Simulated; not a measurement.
# YRh: response to strain, part 2 of 2

Aim: deform YRh (equal xx and yy strain of +2 %) and compute stress, forces and field gradients with LAPW, PAW and all-electron datasets made for the crystal.

DFT PBEsol; a database cell (COD). «Crystal datasets» are all-electron PAW datasets made for this crystal.

## Step 5: All-electron PAW on datasets made for the crystal

The input, input.yaml:

```yaml
crystal:
  lattice:
    - [3.47514, 0.0, 0.0]
    - [0.0, 3.47514, 0.0]
    - [0.0, 0.0, 3.407]
  atoms:
    - { symbol: "Y", position: [0.5, 0.5, 0.5] }
    - { symbol: Rh, position: [0.0, 0.0, 0.0] }
kpoints:
  mp_grid: { grid: [11, 11, 11] }
scf:
  occupations: { method: fermi_dirac, width: 0.05 }
hamiltonian:
  xc: pbesol
  pseudopotentials: { kind: all_electron, datasets: crystal }
output:
  forces: true
  stress: true
  eigenvalues: true
  efg: { contact_densities: true }
```

Command:

```
$ dft run input.yaml --threads 1 --pin off --max-ram 3072MiB --backend cpu --events-out ev --progress --plain --runs-dir out
```

What it wrote:

```text
hamiltonian.pseudopotentials.datasets: crystal makes datasets for this crystal and solves the spheres of its atoms anew in each pass: cutoff 240.0 eV, the density's 960.0 eV; for an error of 0.50 meV an atom under PBE, 1.0 meV for the cell; an energy difference from a run of another recipe may be off by several times the error for the cell, under r2SCAN by more, where some 0.1 meV an atom stays at smaller errors; Y in spheres of 1.376 Å, 11 of its electrons in bands; Rh in spheres of 1.376 Å, 17 of its electrons in bands
band count auto-derived: 21 (N_el = 28.0; filled up to band 14; 18 by the electrons, moments and atoms)
Y, Rh: output.efg is read without spin–orbit coupling, which moves field gradients at and beside such atoms by some per cent and up to a factor of two; PAW files take it under magnetization.noncollinear and magnetization.spin_orbit
Engine: dft
Pseudopotentials: kind: all_electron
Pseudopotential: Y, paw, valence charge 11, recommended cutoff 240 eV (normal), Koelling and Harmon's equation, gaussian nucleus
Pseudopotential: Rh, paw, valence charge 17, recommended cutoff 240 eV (normal), Koelling and Harmon's equation, gaussian nucleus
Functional definition: PBEsol
  exchange = pbesol_x
  correlation = pbesol_c
Crystal: 2 atoms, lattice volume = 41.145 Å³
Basis set: ecut = 240 eV, 349 PW (Γ), exchange–correlation on 36×36×36 points (8 copies of the dense FFT grid, shifted against one another)
Bands: 21, of which v1, the nominal top of the filled ones, is band 14 counted from 1 (13 counted from 0)
Symmetry: 16 space group operations
Space group: P4/mmm (ITA 123), of the structure as read, at distance tolerance 3.5e-5 Å
k-points: 126 of 1331
Non-local potential: Y, projectors of the file, l = 0: 2, l = 1: 2, l = 2: 2
Non-local potential: Rh, projectors of the file, l = 0: 3, l = 1: 2, l = 2: 2
PAW form: soft (Blöchl's): semilocal exchange-correlation on the pseudo side does not see the compensation charge
PAW one-centre angular grid: Y, 590 points (default); XC on its mesh's 1893 points in the sphere
PAW one-centre angular grid: Rh, 590 points (default); XC on its mesh's 1879 points in the sphere
Initial density: superposition of atomic densities (neutral atoms: chi_scale 0, normalization atom)
Initial wavefunctions: pseudopotential atomic-orbital guess
Functional: x = pbesol(κ = 0.804, μ = 0.12345679012345678), c = pbesol(β = 0.046)
iter 1 solved again at ethr=1.27e-2 eV; its pass at ethr=1.00e-1 eV (dr2=3.57e0 eV) is discarded
SCF iter   1: F=—  HF=-222190.982591 eV  |F-HF|=—  |Δ(HF+E_count)|=         —  Δρ=8.91e-2  dr2=3.66e0  ethr=1.27e-2  ⟨swp⟩=2.1  Hψ=13711  notcnv=0
preconditioner: auto → Kerker (q_TF=auto, 2.559 Å⁻¹)  [metal: Δε(μ)=0.037 eV  Ē_g=13.309 eV  σ=0.050 eV  W_gap=0.18  n_scr=10 (ndim 8)  ℏωp=24.6 eV  f_vac=0.000  D(μ)=0.54/eV (n_scr^D=0)]
SCF iter   2: F=—  HF=-222190.566287 eV  |F-HF|=—  |Δ(HF+E_count)|=   4.16e-1  Δρ=2.50e-2  dr2=5.08e-1  ethr=1.27e-2  ⟨swp⟩=2.3  Hψ=5351  notcnv=0
SCF iter   3: F=—  HF=-222190.493374 eV  |F-HF|=—  |Δ(HF+E_count)|=   7.29e-2  Δρ=1.49e-2  dr2=1.25e-1  ethr=1.82e-3  ⟨swp⟩=2.2  Hψ=5321  notcnv=0  defer=2
SCF iter   4: F=—  HF=-222190.486628 eV  |F-HF|=—  |Δ(HF+E_count)|=   6.75e-3  Δρ=1.42e-2  dr2=1.41e-1  ethr=4.47e-4  ⟨swp⟩=3.0  Hψ=8182  notcnv=0
SCF iter   5: F=—  HF=-222190.474295 eV  |F-HF|=—  |Δ(HF+E_count)|=   1.23e-2  Δρ=7.86e-3  dr2=2.98e-2  ethr=4.47e-4  ⟨swp⟩=3.0  Hψ=5868  notcnv=0
SCF iter   6: F=—  HF=-222190.474310 eV  |F-HF|=—  |Δ(HF+E_count)|=   1.51e-5  Δρ=4.13e-3  dr2=9.34e-3  ethr=1.07e-4  ⟨swp⟩=2.0  Hψ=4496  notcnv=0
iter 7 solved again at ethr=1.40e-6 eV; its pass at ethr=3.34e-5 eV (dr2=3.91e-4 eV) is discarded
SCF iter   7: F=—  HF=-222190.475332 eV  |F-HF|=—  |Δ(HF+E_count)|=   1.02e-3  Δρ=8.50e-4  dr2=4.17e-4  ethr=1.40e-6  ⟨swp⟩=2.9  Hψ=10686  notcnv=0
SCF iter   8: F=—  HF=-222190.475285 eV  |F-HF|=—  |Δ(HF+E_count)|=   4.69e-5  Δρ=1.55e-4  dr2=1.21e-5  ethr=1.40e-6  ⟨swp⟩=2.0  Hψ=4447  notcnv=0
SCF iter   9: F=—  HF=-222190.475281 eV  |F-HF|=—  |Δ(HF+E_count)|=   4.77e-6  Δρ=8.30e-5  dr2=4.02e-6  ethr=4.34e-8  ⟨swp⟩=2.8  Hψ=4584  notcnv=0
SCF iter  10: F=-222190.475280 eV  HF=-222190.475280 eV  |F-HF|=1.93e-8  |Δ(HF+E_count)|=   4.17e-7  Δρ=7.97e-6  dr2=3.17e-8  ethr=1.44e-8  ⟨swp⟩=2.0  Hψ=4447  notcnv=0
SCF 1 converged in 10 iterations: F = -222190.475283 eV  dr2 = 3.17e-8
  Residual-converged pass: ⟨swp⟩=4.1  Hψ=6365  notcnv=0  max |occ|·‖R‖ = 5.2e-6 eV (tolerance 5.3e-6 eV)  dr2=3.36e-8  dr2_onsite=1.17e-8  max |Δocc| = 3.9e-9
SCF converged after 10 iterations
Free energy (F): -222190.475283 eV
Harris-Foulkes:  -222190.475283 eV  (|F-HF|=1.93e-8)
Internal energy: -222190.470323 eV  (E = F + TS)
E sigma→0 (E₀):  -222190.472803 eV
Entropy (-TS):   -0.004960 eV (-2.480 meV/atom)
Past the cutoff: the bands carry plane waves up to 1.75 times it, of which those up to 1.5 times it add -0.000399 eV an atom, each by itself; the spheres take 0.000505 eV an atom off the energy for waves past 1.75 times it
By the cutoff:   a pressure is off by up to 0.009 GPa (1.2 times the spheres' own share and the shells' term, over an atom's volume, and 0.004 GPa: a bound that held against runs at twice the plane waves)
Past the cutoffs: a stress includes 0.0025 GPa for waves and charges beyond them, in addition to the slope of what the spheres take
In the spheres:  the bands' charges fall short by 2.7e-6 e at most (sound up to 1e-3)
Fermi energy:    16.658143 eV
--- Per-component energies (eV) ---
  The terms above E_closure are by the made datasets' own strengths, without shells solved beside the bands.
--- Forces (eV/Å), atoms counted from 1 ---
  atom   1  Y      0.00000000     0.00000000     0.00000000
  atom   2  Rh    -0.00000000     0.00000000     0.00000000
  max |Σ_I F_I| component: 7.10e-30 eV/Å
--- Stress (GPa, compression-positive) ---
       -7.144902       0.000000       0.000000
        0.000000      -7.144902       0.000000
        0.000000       0.000000      -5.179590
  P = ⅓ Tr σ = -6.4898 GPa (-64.898 kbar)
--- PAW observables at the nuclei: V_zz in 10²¹ V/m², potentials from the cell's mean, atoms counted from 1 ---
  atom   1  Y  V_zz =    +0.944342   η = 0.0000   by run symmetry: allowed
            electrostatic potential = -5719.034384 V   contact ρ = 443230.489922 e/Å³
  atom   2  Rh V_zz =    -1.688089   η = 0.0000   by run symmetry: allowed
            electrostatic potential = -7020.576840 V   contact ρ = 788703.629427 e/Å³
--- Band table (eV; the first three rows and the last of 126) ---
  k-point 0: bands = ["-61.1868", "-29.1159", "-29.1159", "-29.0985", "-25.4428", "-5.2992", "-5.2992", "-5.2804", "10.8759", "12.9676", "13.0035", "15.0326", "15.1374", "15.1374", "18.7378", "18.9230", "22.3776", "22.4071", "22.4071"]
  k-point 1: bands = ["-61.1867", "-29.1156", "-29.1156", "-29.1013", "-25.4386", "-5.3261", "-5.2965", "-5.2965", "11.0318", "13.0269", "13.1058", "15.0579", "15.1161", "15.1161", "18.7960", "18.8029", "21.7177", "21.7177", "22.3114"]
  k-point 2: bands = ["-61.1864", "-29.1151", "-29.1151", "-29.1089", "-25.4273", "-5.4465", "-5.2891", "-5.2891", "11.4785", "13.1973", "13.3820", "15.0625", "15.0625", "15.1273", "18.4715", "18.8837", "20.7025", "20.7025", "22.1339"]
  k-point 125: bands = ["-61.1836", "-29.1340", "-29.1340", "-29.1233", "-25.3352", "-5.7014", "-5.6321", "-5.6314", "14.2337", "14.3187", "14.3401", "15.4806", "15.5322", "15.7098", "16.3216", "16.4146", "21.7007", "22.8897", "22.9919"]
```

Run time: 16 s. Hardware: 1 thread of Arm Neoverse V2, shared host; peak memory 0.56 GiB.

Result: pressure -6.49 GPa; no gap; Vzz Y1 0.94 (η = 0.00), Rh2 -1.69 (η = 0.00) (10²¹ V/m²).

## Step 6: Stress and forces compared

Stress (GPa, compression positive):

| method | xx | yy | zz | yz | xz | xy |
| --- | --- | --- | --- | --- | --- | --- |
| LAPW | -7.15 | -7.15 | -5.18 | 0.00 | 0.00 | 0.00 |
| PAW | -7.15 | -7.15 | -5.18 | 0.00 | 0.00 | 0.00 |
| crystal datasets | -7.14 | -7.14 | -5.18 | 0.00 | 0.00 | 0.00 |

```
          method  pressure (GPa)  Vzz Y1 (10²¹ V/m²)  Vzz Rh2 (10²¹ V/m²)  SCF cycles, all passes
            LAPW           -6.49                   –                    –                      12
             PAW           -6.49                0.95                -1.67                       6
crystal datasets           -6.49                0.94                -1.69                      10
```

## Step 7: Outcome

This closing draws on all 2 parts.

| quantity | value |
| --- | --- |
| pressure | LAPW -6.49, PAW -6.49, crystal datasets -6.49 GPa |
| largest shear or deviatoric stress (LAPW) | 1.31 GPa |

The largest part of the stress beyond the pressure is 1.31 GPa in size, in the zz component; the atoms are carried along and not relaxed. No run of the undeformed cell stands beside it, so the pressure holds what the given cell had before the change. PAW: stress within 0.01 GPa of LAPW. Crystal datasets: stress within 0.01 GPa of LAPW.
